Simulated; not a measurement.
# ZrBeB (P-6m2): relaxations under a series of pressures, by script

How does ZrBeB (P-6m2) give way under pressure? Wanted for ZrBeB (P-6m2): relaxations under a series of pressures.

Computed with an electronic-structure code through its Python package. Level of theory: DFT r2SCAN+D4, plane waves, PAW.

## 1. Starting point

The structure is hexagonal, space group P-6m2 (No. 187). Conventional cell: a = 3.413 Å, b = 3.413 Å, c = 3.496 Å, α = 90.00°, β = 90.00°, γ = 120.00°. Zr (site symmetry -6m2) is surrounded by 6 Be at 2.63 Å and 6 B at 2.63 Å. Be (site symmetry -6m2) has 3 B at 1.97 Å as nearest neighbours. B (site symmetry -6m2) is surrounded by 3 Be at 1.97 Å and 6 Zr at 2.63 Å.

Input file zrbeb.cif:

```cif
data_ZrBeB
_cell_length_a 3.413267
_cell_length_b 3.413267
_cell_length_c 3.496023
_cell_angle_alpha 90.00000
_cell_angle_beta 90.00000
_cell_angle_gamma 120.00000
_symmetry_space_group_name_H-M 'P 1'
_symmetry_Int_Tables_number 1
loop_
_symmetry_equiv_pos_as_xyz
'x, y, z'
loop_
_atom_site_label
_atom_site_type_symbol
_atom_site_fract_x
_atom_site_fract_y
_atom_site_fract_z
Zr1 Zr    0.000000    0.000000    0.000000
Be2 Be    0.333333    0.666667    0.500000
B3 B    0.666667    0.333333    0.500000
```

## 2. The code

Input file compress_zrbeb.py:

```python
"""Volume and enthalpy of ZrBeB against pressure."""

import warnings

import dft as az
from ase.io import read
import numpy as np
import pandas as pd

SETTINGS = {
    "dispersion": "D4",
    "kmesh": (9, 9, 8),
}

def edges_and_angles(cell):
    cell = np.asarray(cell)
    a, b, c = np.linalg.norm(cell, axis=1)
    cosines = cell[1] @ cell[2] / (b * c), cell[0] @ cell[2] / (a * c), cell[0] @ cell[1] / (a * b)
    return (a, b, c, *np.degrees(np.arccos(cosines)))


def main() -> None:
    warnings.simplefilter("ignore", az.DeckWarning)

    atoms = read("zrbeb.cif")
    crystal = az.Crystal.from_ase(atoms)

    model = (
        crystal.calculation()
        .functional(az.Functional.R2SCAN, dispersion=SETTINGS["dispersion"])
        .basis(24 * az.Ha)
        .kpoints(mesh=SETTINGS["kmesh"])
        .occupations(az.OccupationsMethod.FERMI_DIRAC, width=150 * az.meV)
    )

    # H = F + PV, with 1 GPa A^3 = 1/160.21766 eV
    rows = []
    for pressure in [0, 5, 10, 20]:
        result = model.relax(cell=True, pressure=pressure, max_steps=100).run(threads=1, pin="off")
        cell = result.lattice.cell_ang
        n_atoms = len(result.lattice.sites)
        volume = abs(np.linalg.det(cell)) / n_atoms
        enthalpy = result.report["free_energy_ev"] / n_atoms + pressure * volume / 160.21766
        rows.append((pressure, volume, enthalpy, *edges_and_angles(cell)))
        print(f"{pressure} GPa done: {volume:.4f} A^3/atom")

    table = pd.DataFrame(rows, columns=["P_GPa", "V_A3_atom", "H_eV_atom", "a", "b", "c", "alpha", "beta", "gamma"])
    print(table.round(4).to_string(index=False))
    p, v = np.array([row[0] for row in rows], float), np.array([row[1] for row in rows])
    print("mean bulk modulus between rows (GPa):", np.round(-np.diff(p) / np.diff(np.log(v)), 1))


if __name__ == "__main__":
    main()
```

## 3. Launch

Launch:

```console
$ python compress_zrbeb.py
```

Standard output:

```text
0 GPa done: 11.6702 A^3/atom
5 GPa done: 11.3626 A^3/atom
10 GPa done: 11.0903 A^3/atom
20 GPa done: 10.6219 A^3/atom
 P_GPa  V_A3_atom  H_eV_atom      a      b      c  alpha  beta  gamma
     0    11.6702 -1482.3708 3.4063 3.4063 3.4842   90.0  90.0  120.0
     5    11.3626 -1482.0115 3.3777 3.3777 3.4501   90.0  90.0  120.0
    10    11.0903 -1481.6612 3.3518 3.3518 3.4196   90.0  90.0  120.0
    20    10.6219 -1480.9841 3.3061 3.3061 3.3664   90.0  90.0  120.0
mean bulk modulus between rows (GPa): [187.2 206.1 231.8]
```

Run time: 68 s. Hardware: 1 thread of AMD EPYC 9R45 (Zen 5), shared host; peak memory 0.72 GiB.

## 4. The engine's runs

From the records of these 4 runs:

```
run  pressure asked (GPa)  energy from run 1 (meV/atom)  final volume (Å³/atom)  pressure (GPa)  SCF cycles in all  CPU time (s)
  1                     0                          0.00                   11.67            0.00                 30            17
  2                     5                          4.70                   11.36            5.00                 34            18
  3                    10                         17.36                   11.09            9.99                 33            17
  4                    20                         60.73                   10.62           20.00                 29            15
```

Energies are free energies F = E - TS of the smeared occupations. 

## 5. Path of the relaxation of run 1

Relaxation path:

| step | E - E(step 1) (eV/cell) | largest force component (eV/Å) | pressure (GPa) | volume (Å³) |
| --- | --- | --- | --- | --- |
| 1 | 0.0000 | 0.0000 | -1.30 | 35.27 |
| 2 | 0.0001 | 0.0000 | 1.08 | 34.79 |
| 3 | -0.0011 | 0.0000 | 0.13 | 34.99 |
| 4 | -0.0011 | 0.0000 | 0.00 | 35.01 |
| 5 | -0.0011 | 0.0000 | 0.00 | 35.01 |
| 6 | -0.0011 | 0.0000 | 0.00 | 35.01 |

Step 1 is the start. Step 6 repeats the geometry before it on a plane-wave basis chosen anew for that cell, so its energy need not be comparable with the rows above. Step 2 was tried and not accepted.

«Before» is this run's own start.

|  | before | after | change |
| --- | --- | --- | --- |
| a (Å) | 3.413 | 3.406 | -0.2 % |
| b (Å) | 3.413 | 3.406 | -0.2 % |
| c (Å) | 3.496 | 3.484 | -0.3 % |
| volume (Å³/atom) | 11.76 | 11.67 | -0.7 % |
| shortest distance (Å) | 1.971 | 1.967 | -0.2 % |
| space group (0.01 Å) | P-6m2 | P-6m2 | same |

The run keeps the 12 symmetry operations of the start, so it could not have lowered the symmetry.

## 6. Path of the relaxation of run 4

Step by step:

```csv
step,energy from step 1 (eV/cell),largest force component (eV/Å),pressure (GPa),volume (Å³)
1,0.0000,0.0000,-1.30,35.27
2,0.2374,0.0000,23.15,31.46
3,0.1754,0.0000,19.68,31.91
4,0.1791,0.0000,19.90,31.88
5,0.1807,0.0000,20.00,31.87
6,0.1811,0.0000,20.00,31.87
```

Step 1 is the start. Step 6 repeats the geometry before it on a plane-wave basis chosen anew for that cell, so its energy need not be comparable with the rows above.

«Before» is this run's own start.

|  | before | after | change |
| --- | --- | --- | --- |
| a (Å) | 3.413 | 3.306 | -3.1 % |
| b (Å) | 3.413 | 3.306 | -3.1 % |
| c (Å) | 3.496 | 3.366 | -3.7 % |
| volume (Å³/atom) | 11.76 | 10.62 | -9.7 % |
| shortest distance (Å) | 1.971 | 1.909 | -3.1 % |
| space group (0.01 Å) | P-6m2 | P-6m2 | same |

Forces and stress were held to the start's 12 operations: a distortion of lower symmetry was not tested.

Under a set pressure the enthalpy E + pV is minimised, so E itself may rise.

## 7. Outcome

| quantity | value |
| --- | --- |
| bulk modulus between neighbouring pressures | 187.2 to 231.8 GPa |
| runs compared | 4 |
| range of energy | 60.73 meV/atom |

The crystal stiffens as it is compressed. The volume falls from 11.67 Å³ an atom at 0 GPa to 10.62 at 20 GPa, by 9.0 %. Between 0 and 5 GPa, -V dP/dV is about 187 GPa, a mean over that step. In run 1, the volume shrank by 0.7 % over 3 moves, and the space group stayed P-6m2. In run 4, over 4 moves the cell shrank by 9.7 % in volume under the 20 GPa asked, and the space group stayed P-6m2. At a fixed pressure a relaxation lowers the enthalpy F + PV, while F alone can rise. The mesh is modest for a metal, so energies can be off by several to tens of meV an atom and pressures by half a GPa or more; differences at equal mesh fare better. The smearing is wide enough that free energy and stress hold a thermal part of the electrons. The structure comes from a database of computed cells and needn't be a stable or known phase. Symmetry holds the cell in this phase, so another phase that may be stable under pressure is not reached.
